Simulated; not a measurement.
# HBrCl (doublet): one geometry, many settings at distance Cl1–H2 along a hydrogen transfer = 1.189 Å

Aim: run HBrCl (doublet) at one geometry under a spread of methods and options, and see what each costs and gives.

Computed with an electronic-structure code, Gaussian basis. Level: the settings change from run to run.

11 further runs of the same task are left out: 7 that didn't finish, 4 set aside as unsound or not needed.

### 1 What is computed

The geometry derives from fragments relaxed apart (PBE0/def2-TZVP) and kept rigid, so it is no stationary point. A hydrogen atom is moved between rigid fragments. No spin-orbit coupling is included. The filled d shell of Br may be among the frozen orbitals whatever the setting's name suggests; the logs give the count.

3 atoms, charge 0, spin multiplicity 2.

Atoms are counted from 1 here; the program's logs count them from 0.

Bond lengths: Cl1–H2 1.189 Å.

### 2 CCSDT on UHF/STO-3G

in.yaml reads:

```yaml
crystal:
  periodic: [false, false, false]
  atoms:
    - {symbol: Cl, position_ang: [0.000000, 0.000000, -1.586667]}
    - {symbol: H, position_ang: [0.000000, 0.000000, -0.397667]}
    - {symbol: Br, position_ang: [0.000000, 0.000000, 1.984333]}
basis:
  gaussian: {orbitals: STO-3G}
magnetization: {spin_polarized: true, initial_magnetization: 1}
correlation: {method: ccsdt, electrons: outside_noble_gas, diis_vectors: 12}
```

Run with:

```
$ dft run in.yaml --threads 1 --pin off --events-out ev --progress --plain --max-ram 2393MiB
```

The program printed (excerpt; [...] marks lines left out):

```text
Functional definition: HF
  name "HF"
  cite "Fock, Z. Phys. 61, 126 (1930) doi:10.1007/BF01340294"
  parent pbe
[...]
349 factors; integrals over basis functions are off by at most 7.8e-8 eV
[...]
mean field -81627.66256405 eV, -2999.7612700120 hartree, gradient 3.4e-6 eV, S^2 0.750113; 8 other end points of the search recorded, 0 dependent functions left out
determinant -81627.66256405 eV, -2999.7612700120 hartree, with singles and doubles -81628.08432686 eV, -2999.7767695091 hartree
determinant -81627.48281049 eV, -2999.7546641906 hartree, with singles and doubles -81627.93488559 eV, -2999.7712776441 hartree
determinant -81627.66256405 eV, -2999.7612700120 hartree, with singles and doubles -81628.08432495 eV, -2999.7767694391 hartree
determinant -81627.48281049 eV, -2999.7546641906 hartree, with singles and doubles -81627.93489045 eV, -2999.7712778226 hartree
19 core orbitals not correlated: weight in the atoms' cores, before any rotation towards them, 1.000 or more for the frozen orbitals, at most 0.000 for the correlated occupied ones
reference -81627.66256405 eV, -2999.7612700120 hartree; 8, 7 occupied and 1, 2 virtual orbitals, 349 factors
second order -0.29624711 eV of doubles, -0.00000000 eV of singles
cycle   1  -0.37891727 eV  change   -8.3e-2 eV  update   2.2e-2
[...]
cycle   9  -0.42176785 eV  change    2.4e-7 eV  update   6.6e-7
Total energy: -81628.08433190 eV, -2999.7767696945 hartree
```

It took 0.81 s on 1 thread of Arm Neoverse V1, shared host.

From the report: ⟨S²⟩ of the determinant 0.750 (pure doublet: 0.75); correlation -0.4218 eV; T1 0.002; largest double amplitude 0.08.

### 3 BCCD(T) on UHF/cc-pVDZ

in.yaml: that of step 2 with these lines changed.

```diff
@@ -7,4 +7,6 @@
 basis:
-  gaussian: {orbitals: STO-3G}
+  gaussian: {orbitals: cc-pVDZ}
 magnetization: {spin_polarized: true, initial_magnetization: 1}
-correlation: {method: ccsdt, electrons: outside_noble_gas, diis_vectors: 12}
+correlation: {method: bccd_t, electrons: outside_noble_gas}
+scf: {omitted_lower_state_checks: [cluster_reference]}
+output: {forces: true}
```

Same command.

The program printed (excerpt; [...] marks lines left out):

```text
Functional definition: HF
  name "HF"
  cite "Fock, Z. Phys. 61, 126 (1930) doi:10.1007/BF01340294"
  parent pbe
[...]
557 factors; integrals over basis functions are off by at most 6.9e-4 eV
[...]
mean field -82517.10511449 eV, -3032.4476808548 hartree, gradient 2.0e-6 eV, S^2 0.755816; 9 other end points of the search recorded, 0 dependent functions left out
19 core orbitals not correlated: weight in the atoms' cores, before any rotation towards them, 1.000 or more for the frozen orbitals, at most 0.000 for the correlated occupied ones
reference -82517.10511449 eV, -3032.4476808548 hartree; 8, 7 occupied and 23, 24 virtual orbitals, 557 factors
second order -6.55366489 eV of doubles, -0.00000000 eV of singles
cycle   1  -7.20300829 eV  change   -6.5e-1 eV  update   4.4e-2
[...]
cycle  14  -7.35688541 eV  change    2.9e-8 eV  update   2.7e-8
perturbative correction -0.09385552 eV, -0.0034491269 hartree
[...]
Total energy: -82524.55585543 eV, -3032.7214905339 hartree
Atom 0 at     0.000000     0.000000    -1.586667 Å, force     0.000000    -0.000000    -4.705879 eV/Å
Atom 1 at     0.000000     0.000000    -0.397667 Å, force     0.000000    -0.000000     4.256284 eV/Å
Atom 2 at     0.000000     0.000000     1.984333 Å, force    -0.000000     0.000000     0.449595 eV/Å
Dipole moment:     0.000000     0.000000     0.375858 e Å
Checks for a lower state left out: cluster_reference
```

Wall time 6 s (1 thread of Arm Neoverse V1, shared host).

From the report: ⟨S²⟩ of the determinant 0.756 (pure doublet: 0.75); correlation -7.4507 eV; largest double amplitude 0.04.

### 4 MP2 on UHF/cc-pVDZ

in.yaml reads:

```yaml
crystal:
  periodic: [false, false, false]
  atoms:
    - {symbol: Cl, position_ang: [0.000000, 0.000000, -1.586667]}
    - {symbol: H, position_ang: [0.000000, 0.000000, -0.397667]}
    - {symbol: Br, position_ang: [0.000000, 0.000000, 1.984333]}
basis:
  gaussian: {orbitals: cc-pVDZ, point_charges: [{charge: -0.50, position_ang: [4.664, -0.010, -0.317]}]}
magnetization: {spin_polarized: true, initial_magnetization: 1}
correlation: {method: mp2, electrons: valence}
scf: {lower_state_search: off}
```

Launched as before.

The program printed (excerpt; [...] marks lines left out):

```text
Functional definition: HF
  name "HF"
  cite "Fock, Z. Phys. 61, 126 (1930) doi:10.1007/BF01340294"
  parent pbe
[...]
557 factors; integrals over basis functions are off by at most 6.9e-4 eV
[...]
mean field -82517.13414187 eV, -3032.4487475913 hartree, gradient 1.4e-6 eV, S^2 0.755807; 0 other end points of the search recorded, 0 dependent functions left out
14 core orbitals not correlated: weight in the atoms' cores, before any rotation towards them, 1.000 or more for the frozen orbitals, at most 0.000 for the correlated occupied ones
reference -82517.13414187 eV, -3032.4487475913 hartree; 13, 12 occupied and 23, 24 virtual orbitals, 557 factors
second order -6.89033146 eV of doubles, -0.00000000 eV of singles
Total energy: -82524.02447333 eV, -3032.7019626021 hartree
Checks for a lower state left out: stability, starts, cluster_reference, orbital_swaps, neighbouring_geometries, increment
```

Wall time 0.66 s (1 thread of Arm Neoverse V1, shared host).

From the report: ⟨S²⟩ of the determinant 0.756 (pure doublet: 0.75).

### 5 NEVPT4(SD)(3,3)/STO-3G

in.yaml reads:

```yaml
crystal:
  periodic: [false, false, false]
  atoms:
    - {symbol: Cl, position_ang: [0.000000, 0.000000, -1.586667]}
    - {symbol: H, position_ang: [0.000000, 0.000000, -0.397667]}
    - {symbol: Br, position_ang: [0.000000, 0.000000, 1.984333]}
basis:
  gaussian: {orbitals: STO-3G}
magnetization: {spin_polarized: false, initial_magnetization: 1}
correlation: {method: fic_nevpt4_sd, electrons: valence, active_space: {window: {electrons: 3, orbitals: 3}}}
```

Launched as before.

The program printed:

```text
Functional definition: HF
  name "HF"
  cite "Fock, Z. Phys. 61, 126 (1930) doi:10.1007/BF01340294"
  parent pbe
  exchange = exact_x
  correlation = 0
277 factors; integrals over basis functions are off by at most 1.1e-5 eV
mean field evaluation 1: about -81627.1623 eV, gradient 1.0e1 eV
mean field evaluation 2: about -81627.1717 eV, gradient 1.0e1 eV
mean field evaluation 4: about -81627.6612 eV, gradient 1.1e-1 eV
mean field evaluation 8: about -81627.6613 eV, gradient 3.9e-6 eV
mean field evaluation 16: about -81627.4815 eV, gradient 6.4e-5 eV
mean field evaluation 32: about -81627.6611 eV, gradient 7.2e-2 eV
mean field -81627.66127097 eV, -2999.7612224920 hartree, gradient 3.9e-6 eV, S^2 0.750000; 9 other end points of the search recorded, 0 dependent functions left out
reference -81627.66127097 eV, -2999.7612224920 hartree; 27, 26 occupied and 1, 2 virtual orbitals, 277 factors
state -81628.04919428 eV, -2999.7754784108 hartree
state -81628.04919428 eV, -2999.7754784108 hartree; corrected -81628.08326708 eV, -2999.7767305629 hartree
Total energy: -81628.08326708 eV, -2999.7767305629 hartree
```

Run time: 0.78 s. Hardware: 1 thread of Arm Neoverse V1, shared host.

From the report: 5 determinants; active occupations 1.98, 1.00, 0.02.

### 6 BCCD on UHF/cc-pVDZ

in.yaml reads:

```yaml
crystal:
  periodic: [false, false, false]
  atoms:
    - {symbol: Cl, position_ang: [0.000000, 0.000000, -1.586667]}
    - {symbol: H, position_ang: [0.000000, 0.000000, -0.397667]}
    - {symbol: Br, position_ang: [0.000000, 0.000000, 1.984333]}
basis:
  gaussian: {orbitals: cc-pVDZ}
magnetization: {spin_polarized: true, initial_magnetization: 1}
correlation: {method: bccd, electrons: outside_noble_gas, diis_vectors: 2}
output: {forces: true}
```

Same command.

The program printed (excerpt; [...] marks lines left out):

```text
Functional definition: HF
  name "HF"
  cite "Fock, Z. Phys. 61, 126 (1930) doi:10.1007/BF01340294"
  parent pbe
[...]
557 factors; integrals over basis functions are off by at most 6.9e-4 eV
[...]
mean field -82517.10511449 eV, -3032.4476808548 hartree, gradient 2.0e-6 eV, S^2 0.755816; 9 other end points of the search recorded, 0 dependent functions left out
determinant -82517.10511449 eV, -3032.4476808548 hartree, with singles and doubles -82524.46407113 eV, -3032.7181175231 hartree
determinant -82516.97742671 eV, -3032.4429884153 hartree, with singles and doubles -82524.35052836 eV, -3032.7139449034 hartree
determinant -82517.10511449 eV, -3032.4476808548 hartree, with singles and doubles -82524.46405598 eV, -3032.7181169666 hartree
determinant -82516.97742671 eV, -3032.4429884153 hartree, with singles and doubles -82524.35050744 eV, -3032.7139441347 hartree
19 core orbitals not correlated: weight in the atoms' cores, before any rotation towards them, 1.000 or more for the frozen orbitals, at most 0.000 for the correlated occupied ones
reference -82517.10511449 eV, -3032.4476808548 hartree; 8, 7 occupied and 23, 24 virtual orbitals, 557 factors
second order -6.55366489 eV of doubles, -0.00000000 eV of singles
cycle   1  -7.35704488 eV  change    1.9e-3 eV  update   8.9e-4
[...]
cycle  11  -7.35688535 eV  change    8.7e-8 eV  update   4.5e-8
[...]
Total energy: -82524.46199985 eV, -3032.7180414049 hartree
Atom 0 at     0.000000     0.000000    -1.586667 Å, force     0.000000     0.000000    -4.670460 eV/Å
Atom 1 at     0.000000     0.000000    -0.397667 Å, force     0.000000     0.000000     4.206230 eV/Å
Atom 2 at     0.000000     0.000000     1.984333 Å, force    -0.000000    -0.000000     0.464229 eV/Å
Dipole moment:    -0.000000    -0.000000     0.376151 e Å
```

It took 7 s on 1 thread of Arm Neoverse V1, shared host.

From the report: ⟨S²⟩ of the determinant 0.756 (pure doublet: 0.75); correlation -7.3569 eV; largest double amplitude 0.04.

### 7 BCCD on ROHF/6-31G*

in.yaml: that of step 6 with these lines changed.

```diff
@@ -7,5 +7,4 @@
 basis:
-  gaussian: {orbitals: cc-pVDZ}
-magnetization: {spin_polarized: true, initial_magnetization: 1}
+  gaussian: {orbitals: "6-31G*", fitting: {mean_field: def2-universal-jkfit}}
+magnetization: {spin_polarized: false, initial_magnetization: 1}
 correlation: {method: bccd, electrons: outside_noble_gas, diis_vectors: 2}
-output: {forces: true}
```

The command is unchanged.

The program printed (excerpt; [...] marks lines left out):

```text
Functional definition: HF
  name "HF"
  cite "Fock, Z. Phys. 61, 126 (1930) doi:10.1007/BF01340294"
  parent pbe
[...]
412 factors; integrals over basis functions are off by at most 8.2e-2 eV
[...]
mean field -82508.58826130 eV, -3032.1346922729 hartree, gradient 7.4e-7 eV, S^2 0.750000; 10 other end points of the search recorded, 0 dependent functions left out
[...]
determinant -82508.58826130 eV, -3032.1346922729 hartree, with singles and doubles -82515.66277113 eV, -3032.3946757140 hartree
determinant -82508.47226499 eV, -3032.1304294873 hartree, with singles and doubles -82515.55646326 eV, -3032.3907689718 hartree
determinant -82508.58826130 eV, -3032.1346922729 hartree, with singles and doubles -82515.66279023 eV, -3032.3946764157 hartree
determinant -82508.47226499 eV, -3032.1304294873 hartree, with singles and doubles -82515.55647819 eV, -3032.3907695203 hartree
19 core orbitals not correlated: weight in the atoms' cores, before any rotation towards them, 1.000 or more for the frozen orbitals, at most 0.000 for the correlated occupied ones
reference -82508.58826130 eV, -3032.1346922729 hartree; 8, 7 occupied and 29, 30 virtual orbitals, 412 factors
second order -6.20628711 eV of doubles, -0.06696985 eV of singles
cycle   1  -7.07502882 eV  change   -5.0e-4 eV  update   1.6e-3
[...]
cycle   5  -7.07441007 eV  change    5.9e-6 eV  update   9.6e-6
Total energy: -82515.66267137 eV, -3032.3946720479 hartree
```

Wall time 6.5 s (1 thread of Arm Neoverse V1, shared host).

From the report: correlation -7.0744 eV; largest double amplitude 0.05.

### 8 BCCD on ROHF/cc-pVDZ

in.yaml reads:

```yaml
crystal:
  periodic: [false, false, false]
  atoms:
    - {symbol: Cl, position_ang: [0.000000, 0.000000, -1.586667]}
    - {symbol: H, position_ang: [0.000000, 0.000000, -0.397667]}
    - {symbol: Br, position_ang: [0.000000, 0.000000, 1.984333]}
basis:
  gaussian: {orbitals: cc-pVDZ, fitting: {mean_field: def2-universal-jkfit}}
magnetization: {spin_polarized: false, initial_magnetization: 1}
correlation: {method: bccd, electrons: valence}
```

The command is unchanged.

The program printed (excerpt; [...] marks lines left out):

```text
Functional definition: HF
  name "HF"
  cite "Fock, Z. Phys. 61, 126 (1930) doi:10.1007/BF01340294"
  parent pbe
[...]
412 factors; integrals over basis functions are off by at most 2.6e-1 eV
[...]
mean field -82517.00781795 eV, -3032.4441052727 hartree, gradient 1.0e-6 eV, S^2 0.750000; 9 other end points of the search recorded, 0 dependent functions left out
[...]
determinant -82517.00781795 eV, -3032.4441052727 hartree, with singles and doubles -82524.76294073 eV, -3032.7291007785 hartree
determinant -82516.88075027 eV, -3032.4394356217 hartree, with singles and doubles -82524.64904946 eV, -3032.7249153515 hartree
determinant -82517.00781795 eV, -3032.4441052727 hartree, with singles and doubles -82524.76290321 eV, -3032.7290993998 hartree
determinant -82516.88075027 eV, -3032.4394356217 hartree, with singles and doubles -82524.64899814 eV, -3032.7249134655 hartree
14 core orbitals not correlated: weight in the atoms' cores, before any rotation towards them, 1.000 or more for the frozen orbitals, at most 0.000 for the correlated occupied ones
reference -82517.00781795 eV, -3032.4441052727 hartree; 13, 12 occupied and 23, 24 virtual orbitals, 412 factors
second order -6.93552381 eV of doubles, -0.06733279 eV of singles
cycle   1  -7.75512663 eV  change   -4.1e-5 eV  update   1.1e-3
[...]
cycle   5  -7.75458954 eV  change    2.8e-6 eV  update   6.7e-6
Total energy: -82524.76240749 eV, -3032.7290811821 hartree
```

Wall time 6 s (1 thread of Arm Neoverse V1, shared host).

From the report: correlation -7.7546 eV; largest double amplitude 0.04.

### 9 CCSDT/6-31G

in.yaml: that of step 8 with these lines changed.

```diff
@@ -7,4 +7,5 @@
 basis:
-  gaussian: {orbitals: cc-pVDZ, fitting: {mean_field: def2-universal-jkfit}}
+  gaussian: {orbitals: 6-31G}
 magnetization: {spin_polarized: false, initial_magnetization: 1}
-correlation: {method: bccd, electrons: valence}
+hamiltonian: {xc: {name: PBE}}
+correlation: {method: ccsdt, electrons: outside_noble_gas}
```

Same command.

The program printed (excerpt; [...] marks lines left out):

```text
Functional definition: PBE
  name "PBE"
  cite "Perdew, Burke & Ernzerhof, Phys. Rev. Lett. 77, 3865 (1996) doi:10.1103/PhysRevLett.77.3865"
  parent pbe
[...]
689 factors; integrals over basis functions are off by at most 1.3e-7 eV
[...]
mean field -82556.96936787 eV, -3033.9126651455 hartree, gradient 7.7e-7 eV, S^2 0.750000; 15 other end points of the search recorded, 0 dependent functions left out
[...]
19 core orbitals not correlated: weight in the atoms' cores, before any rotation towards them, 1.000 or more for the frozen orbitals, at most 0.000 for the correlated occupied ones
reference -82505.91161419 eV, -3032.0363273059 hartree; 8, 7 occupied and 17, 18 virtual orbitals, 689 factors
second order -2.14589645 eV of doubles, -0.38961663 eV of singles
cycle   1  -2.74328893 eV  change   -2.1e-1 eV  update   5.4e-2
[...]
cycle  14  -2.96060720 eV  change   -2.8e-7 eV  update   9.3e-7
Total energy: -82508.87222139 eV, -3032.1451276138 hartree
```

Wall time 16 s (1 thread of Arm Neoverse V1, shared host).

From the report: correlation -2.9606 eV; T1 0.049; largest double amplitude 0.06. The orbitals are Kohn-Sham ones, so correlation energy and T1 don't compare with those on Hartree-Fock orbitals.

### 10 All runs side by side

Where basis and cores are those of an earlier UCCSDT(Q)/cc-pVDZ run (-82524.5770 eV), and the state is the same kind, the miss against it is given.

```csv
level,correlated,functions,energy (eV),from UCCSDT(Q) (meV),time
CCSDT on UHF/STO-3G,outside noble gas,28,-81628.0843,,0.81 s
BCCD(T) on UHF/cc-pVDZ,outside noble gas,50,-82524.5559,21.1,6 s
MP2 on UHF/cc-pVDZ (beside a point charge),valence,50,-82524.0245,,0.66 s
"NEVPT4(SD)(3,3)/STO-3G",valence,28,-81628.0833,,0.78 s
BCCD on UHF/cc-pVDZ,outside noble gas,50,-82524.4620,115.0,7 s
BCCD on ROHF/6-31G*,outside noble gas,56,-82515.6627,,6.5 s
BCCD on ROHF/cc-pVDZ,valence,50,-82524.7624,,6 s
CCSDT/6-31G (on PBE orbitals),outside noble gas,44,-82508.8722,,16 s
```

### 11 Outcome

| quantity | value |
| --- | --- |
| runs | 8 |
| quickest | MP2 on UHF/cc-pVDZ (beside a point charge), 0.66 s |
| slowest | CCSDT/6-31G (on PBE orbitals), 16 s |

What this shows: Total energies in different bases, with other cores or another treatment of relativity can't be set against each other. CCSDT/6-31G (on PBE orbitals) took 24 times as long as MP2 on UHF/cc-pVDZ (beside a point charge); the jobs differ in more than the method. Among the correlated runs with a miss given, it spans +21 to +115 meV.
